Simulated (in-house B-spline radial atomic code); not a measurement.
# Po⁴⁰⁺: excited configurations

Aim: the energies of several excited configurations of Po⁴⁰⁺ above a reference configuration, each from its own self-consistent run.

The numbers are computed with in-house B-spline radial atomic code version 1 (Dirac-Hartree-Fock, average of configuration, Fermi nucleus, basis-set limit), except any that are marked as measured or tabulated.

### Step 1. The system

| Quantity | Value |
| --- | --- |
| element | polonium (Z = 84) |
| charge | +40 |
| electrons | 44 |
| configuration | [Kr] 4d8 |
| Hamiltonian | Dirac-Coulomb |
| nucleus | Fermi, rms radius 5.563 fm |

The outer shells:

[Kr] 4d8
```
[Kr] core
4d [↑↓][↑↓][↑↓][↑ ][↑ ]
```

The boxes draw the filling by Hund's rule, which heavy ions in jj coupling don't follow; these runs average over all states of the configuration.

Settings of the run:

```ini
Z = 84
electrons = 44.0
configuration = [Kr] 4d8
hamiltonian = dirac
method = hf
spin_polarised = False
nucleus = fermi
rms_radius = 5.5628
mass_number = 209
atomic_mass = 208.982430361
speed_of_light = 137.035999084
```

The reference is known from an earlier run: -21260.759567 hartree in all. Up to eight levels, counted from the top:

```
orbital  occupation  energy (eV)  <r> (bohr)
  3p3/2           4     -5061.15      0.1733
  3d3/2           4     -4567.34      0.1505
  3d5/2           6     -4448.34      0.1553
  4s1/2           2     -2557.56      0.3452
  4p1/2           2     -2417.64      0.3423
  4p3/2           4     -2245.51      0.3669
  4d3/2         3.2     -2026.09      0.3571
  4d5/2         4.8     -1991.03      0.3643
```

### Step 2. Run with [Ar] 3d9 4s2 4p6 4d8 5g1

Changes to the settings of step 1:

```diff
@@ -2,3 +2,3 @@
 electrons = 44.0
-configuration = [Kr] 4d8
+configuration = [Ar] 3d9 4s2 4p6 4d8 5g1
 hamiltonian = dirac
```

Results of the run (chosen fields of its result record, rounded):

```text
status: converged
iterations: 8
energy [hartree]: {"total": -21130.8494993, "kinetic": 24974.9004091, "nuclear": -50682.6235653, "coulomb": 4893.51071619, "exact_exchange": -316.637059356}
breit [hartree]: {"gaunt": 29.57793, "retardation": -3.106321, "frequency_dependence": -0.6408734}
qed [hartree]: {"self_energy": 23.14949, "uehling": -5.068656, "wichmann_kroll": 0.2410155}
total_with_corrections [hartree]: -21086.6627355
orbitals [hartree, bohr; first row names the columns]:
  - ["name", "occ", "eps", "<r>"]
  - ["1s1/2", 2.0, -3513.3738, 0.015539]
  - ["2s1/2", 2.0, -696.02521, 0.064614]
  - ["2p1/2", 2.0, -670.62088, 0.052959]
  - ["2p3/2", 4.0, -580.19012, 0.062066]
  - ["3s1/2", 2.0, -221.14604, 0.16604]
  - ["3p1/2", 2.0, -209.8795, 0.15675]
  - ["3p3/2", 4.0, -188.76291, 0.17243]
  - ["3d3/2", 3.6, -171.14163, 0.14898]
  - ["3d5/2", 5.4, -166.70897, 0.15367]
  - ["4s1/2", 2.0, -95.26384, 0.34251]
  - ["4p1/2", 2.0, -90.151109, 0.3392]
  - ["4p3/2", 4.0, -83.687534, 0.36359]
  - ["4d3/2", 3.2, -75.699352, 0.35347]
  - ["4d5/2", 4.8, -74.374071, 0.36065]
  - ["5g7/2", 0.44444, -34.94219, 0.61951]
  - ["5g9/2", 0.55556, -34.904029, 0.62097]
sum_r [bohr^k]: {"-1": 603.4356, "1": 9.516261, "2": 3.253836}
energy_minus_base [hartree]: 129.910068
energy_minus_base_with_corrections [hartree]: 129.729618
```

Wall time 0.77 s (1 thread, shared host).

energy_minus_base is the energy less that of the reference run.

### Step 3. Run with [Ar] 3d10 4s2 4p5 4d8 8s1

Changes to the settings of step 2:

```diff
@@ -2,3 +2,3 @@
 electrons = 44.0
-configuration = [Ar] 3d9 4s2 4p6 4d8 5g1
+configuration = [Ar] 3d10 4s2 4p5 4d8 8s1
 hamiltonian = dirac
```

Main fields:

```text
status: converged
iterations: 8
energy [hartree]: {"total": -21192.9508715, "kinetic": 25029.0096157, "nuclear": -50827.5400479, "coulomb": 4926.5474746, "exact_exchange": -320.967913885}
breit [hartree]: {"gaunt": 29.67378, "retardation": -3.113486, "frequency_dependence": -0.6356001}
qed [hartree]: {"self_energy": 23.13409, "uehling": -5.06712, "wichmann_kroll": 0.2409254}
total_with_corrections [hartree]: -21148.6841691
orbitals [hartree, bohr; first row names the columns]:
  - ["name", "occ", "eps", "<r>"]
  - ["1s1/2", 2.0, -3511.5133, 0.015539]
  - ["2s1/2", 2.0, -694.05894, 0.064636]
  - ["2p1/2", 2.0, -668.62918, 0.052982]
  - ["2p3/2", 4.0, -578.22869, 0.062105]
  - ["3s1/2", 2.0, -220.37391, 0.16655]
  - ["3p1/2", 2.0, -209.03421, 0.15746]
  - ["3p3/2", 4.0, -188.08952, 0.17332]
  - ["3d3/2", 4.0, -170.02016, 0.15033]
  - ["3d5/2", 6.0, -165.63673, 0.1551]
  - ["4s1/2", 2.0, -95.474303, 0.34395]
  - ["4p1/2", 1.6667, -90.506426, 0.34066]
  - ["4p3/2", 3.3333, -84.126382, 0.36499]
  - ["4d3/2", 3.2, -76.031658, 0.35501]
  - ["4d5/2", 4.8, -74.728489, 0.36207]
  - ["8s1/2", 1.0, -16.766298, 1.8383]
sum_r [bohr^k]: {"-1": 605.1608, "1": 10.57252, "2": 6.502358}
energy_minus_base [hartree]: 67.8086958
energy_minus_base_with_corrections [hartree]: 67.7081845
```

Wall time 0.66 s (1 thread, shared host).

### Step 4. Run with [Ar] 3d9 4s2 4p6 4d8 4f1

Changes to the settings of step 3:

```diff
@@ -2,3 +2,3 @@
 electrons = 44.0
-configuration = [Ar] 3d10 4s2 4p5 4d8 8s1
+configuration = [Ar] 3d9 4s2 4p6 4d8 4f1
 hamiltonian = dirac
```

Main fields:

```text
status: converged
iterations: 8
energy [hartree]: {"total": -21160.3115053, "kinetic": 25003.1138025, "nuclear": -50785.8282257, "coulomb": 4940.51195937, "exact_exchange": -318.109041438}
breit [hartree]: {"gaunt": 29.58822, "retardation": -3.109267, "frequency_dependence": -0.6403731}
qed [hartree]: {"self_energy": 23.1454, "uehling": -5.068036, "wichmann_kroll": 0.240986}
total_with_corrections [hartree]: -21116.1204653
orbitals [hartree, bohr; first row names the columns]:
  - ["name", "occ", "eps", "<r>"]
  - ["1s1/2", 2.0, -3512.1243, 0.015539]
  - ["2s1/2", 2.0, -694.71781, 0.064612]
  - ["2p1/2", 2.0, -669.3255, 0.052957]
  - ["2p3/2", 4.0, -578.88517, 0.062064]
  - ["3s1/2", 2.0, -219.8936, 0.16614]
  - ["3p1/2", 2.0, -208.62039, 0.15685]
  - ["3p3/2", 4.0, -187.535, 0.17259]
  - ["3d3/2", 3.6, -169.88608, 0.14913]
  - ["3d5/2", 5.4, -165.45937, 0.15384]
  - ["4s1/2", 2.0, -94.502099, 0.34372]
  - ["4p1/2", 2.0, -89.387563, 0.34054]
  - ["4p3/2", 4.0, -82.988456, 0.36514]
  - ["4d3/2", 3.2, -74.986698, 0.35534]
  - ["4d5/2", 4.8, -73.677933, 0.36258]
  - ["4f5/2", 0.42857, -64.660597, 0.33177]
  - ["4f7/2", 0.57143, -64.291145, 0.33484]
sum_r [bohr^k]: {"-1": 604.6642, "1": 9.258501, "2": 2.978287}
energy_minus_base [hartree]: 100.448062
energy_minus_base_with_corrections [hartree]: 100.271888
```

Wall time 0.73 s (1 thread, shared host).

### Step 5. Configuration [Kr] 4d7 4f1

Changes to the settings of step 4:

```diff
@@ -2,3 +2,3 @@
 electrons = 44.0
-configuration = [Ar] 3d9 4s2 4p6 4d8 4f1
+configuration = [Kr] 4d7 4f1
 hamiltonian = dirac
```

Main fields:

```text
status: converged
iterations: 8
energy [hartree]: {"total": -21250.8913622, "kinetic": 25091.8044877, "nuclear": -51037.1148555, "coulomb": 5018.4335062, "exact_exchange": -324.014500711}
breit [hartree]: {"gaunt": 29.74684, "retardation": -3.12575, "frequency_dependence": -0.6399731}
qed [hartree]: {"self_energy": 23.13474, "uehling": -5.065853, "wichmann_kroll": 0.2408822}
total_with_corrections [hartree]: -21206.5663768
orbitals [hartree, bohr; first row names the columns]:
  - ["name", "occ", "eps", "<r>"]
  - ["1s1/2", 2.0, -3509.0641, 0.015539]
  - ["2s1/2", 2.0, -691.7551, 0.064637]
  - ["2p1/2", 2.0, -666.32439, 0.052979]
  - ["2p3/2", 4.0, -575.93199, 0.0621]
  - ["3s1/2", 2.0, -218.11679, 0.16663]
  - ["3p1/2", 2.0, -206.79385, 0.15739]
  - ["3p3/2", 4.0, -185.87059, 0.17323]
  - ["3d3/2", 4.0, -167.75064, 0.15047]
  - ["3d5/2", 6.0, -163.37066, 0.15526]
  - ["4s1/2", 2.0, -93.852663, 0.34543]
  - ["4p1/2", 2.0, -88.690685, 0.34249]
  - ["4p3/2", 4.0, -82.379248, 0.36723]
  - ["4d3/2", 2.8, -74.413167, 0.35732]
  - ["4d5/2", 4.2, -73.128576, 0.36453]
  - ["4f5/2", 0.42857, -64.026778, 0.33525]
  - ["4f7/2", 0.57143, -63.676259, 0.33827]
sum_r [bohr^k]: {"-1": 607.6557, "1": 9.10234, "2": 2.892455}
energy_minus_base [hartree]: 9.86820509
energy_minus_base_with_corrections [hartree]: 9.82597679
```

It took 0.7 s on 1 thread, shared host.

### Step 6. Run with [Ar] 3d10 4s2 4p5 4d8 7g1

Changes to the settings of step 5:

```diff
@@ -2,3 +2,3 @@
 electrons = 44.0
-configuration = [Kr] 4d7 4f1
+configuration = [Ar] 3d10 4s2 4p5 4d8 7g1
 hamiltonian = dirac
```

Main fields:

```text
status: converged
iterations: 8
energy [hartree]: {"total": -21193.9089736, "kinetic": 25028.3061371, "nuclear": -50834.7029909, "coulomb": 4933.43703793, "exact_exchange": -320.949157757}
breit [hartree]: {"gaunt": 29.66514, "retardation": -3.112358, "frequency_dependence": -0.6357066}
qed [hartree]: {"self_energy": 23.12677, "uehling": -5.065555, "wichmann_kroll": 0.2408543}
total_with_corrections [hartree]: -21149.6557123
orbitals [hartree, bohr; first row names the columns]:
  - ["name", "occ", "eps", "<r>"]
  - ["1s1/2", 2.0, -3511.3949, 0.015539]
  - ["2s1/2", 2.0, -693.91395, 0.064636]
  - ["2p1/2", 2.0, -668.49177, 0.052981]
  - ["2p3/2", 4.0, -578.08759, 0.062104]
  - ["3s1/2", 2.0, -220.20235, 0.16655]
  - ["3p1/2", 2.0, -208.86798, 0.15745]
  - ["3p3/2", 4.0, -187.92066, 0.17331]
  - ["3d3/2", 4.0, -169.85627, 0.15032]
  - ["3d5/2", 6.0, -165.47191, 0.15509]
  - ["4s1/2", 2.0, -95.298331, 0.34401]
  - ["4p1/2", 1.6667, -90.334544, 0.34071]
  - ["4p3/2", 3.3333, -83.956928, 0.36505]
  - ["4d3/2", 3.2, -75.863366, 0.35507]
  - ["4d5/2", 4.8, -74.560744, 0.36214]
  - ["7g7/2", 0.44444, -17.734584, 1.4825]
  - ["7g9/2", 0.55556, -17.716583, 1.4846]
sum_r [bohr^k]: {"-1": 605.2461, "1": 10.21866, "2": 5.240267}
energy_minus_base [hartree]: 66.8505937
energy_minus_base_with_corrections [hartree]: 66.7366413
```

Run time: 0.84 s. Hardware: 1 thread, shared host.

### Step 7. All configurations in order

| net move | configuration | energy above the reference (eV) | with Breit, QED, recoil (eV) | largest <r> (bohr) |
| --- | --- | --- | --- | --- |
| 4d → 4f | [Kr] 4d7 4f1 | 268.53 | 267.38 | 0.367 |
| 4p → 7g | [Ar] 3d10 4s2 4p5 4d8 7g1 | 1819.10 | 1816.00 | 1.48 |
| 4p → 8s | [Ar] 3d10 4s2 4p5 4d8 8s1 | 1845.17 | 1842.43 | 1.84 |
| 3d → 4f | [Ar] 3d9 4s2 4p6 4d8 4f1 | 2733.33 | 2728.54 | 0.365 |
| 3d → 5g | [Ar] 3d9 4s2 4p6 4d8 5g1 | 3535.03 | 3530.12 | 0.621 |

Quantum defects of the promoted electron, δ = n − ζ/√(−2ε) with ζ = 41 and ε its orbital energy in hartree:

| promotion | δ |
| --- | --- |
| 4p → 7g | 0.114 |
| 4p → 8s | 0.920 |
| 3d → 5g | 0.094 |

The lowest of them is 4d → 4f at 268.53 eV and the highest 3d → 5g at 3535.03 eV. Koopmans' estimate of the ionisation threshold is 1991.03 eV; 2 configurations exceed it by over 2 % and could autoionise. Of those tabulated, the defect is largest for 8s (0.92) and least for 5g (0.09). Two partly filled shells share a symmetry and can mix in the average, which may lower the energy, for: 3d → 4f; 3d → 5g. These are averages over configurations, without correlation, not spectroscopic levels.
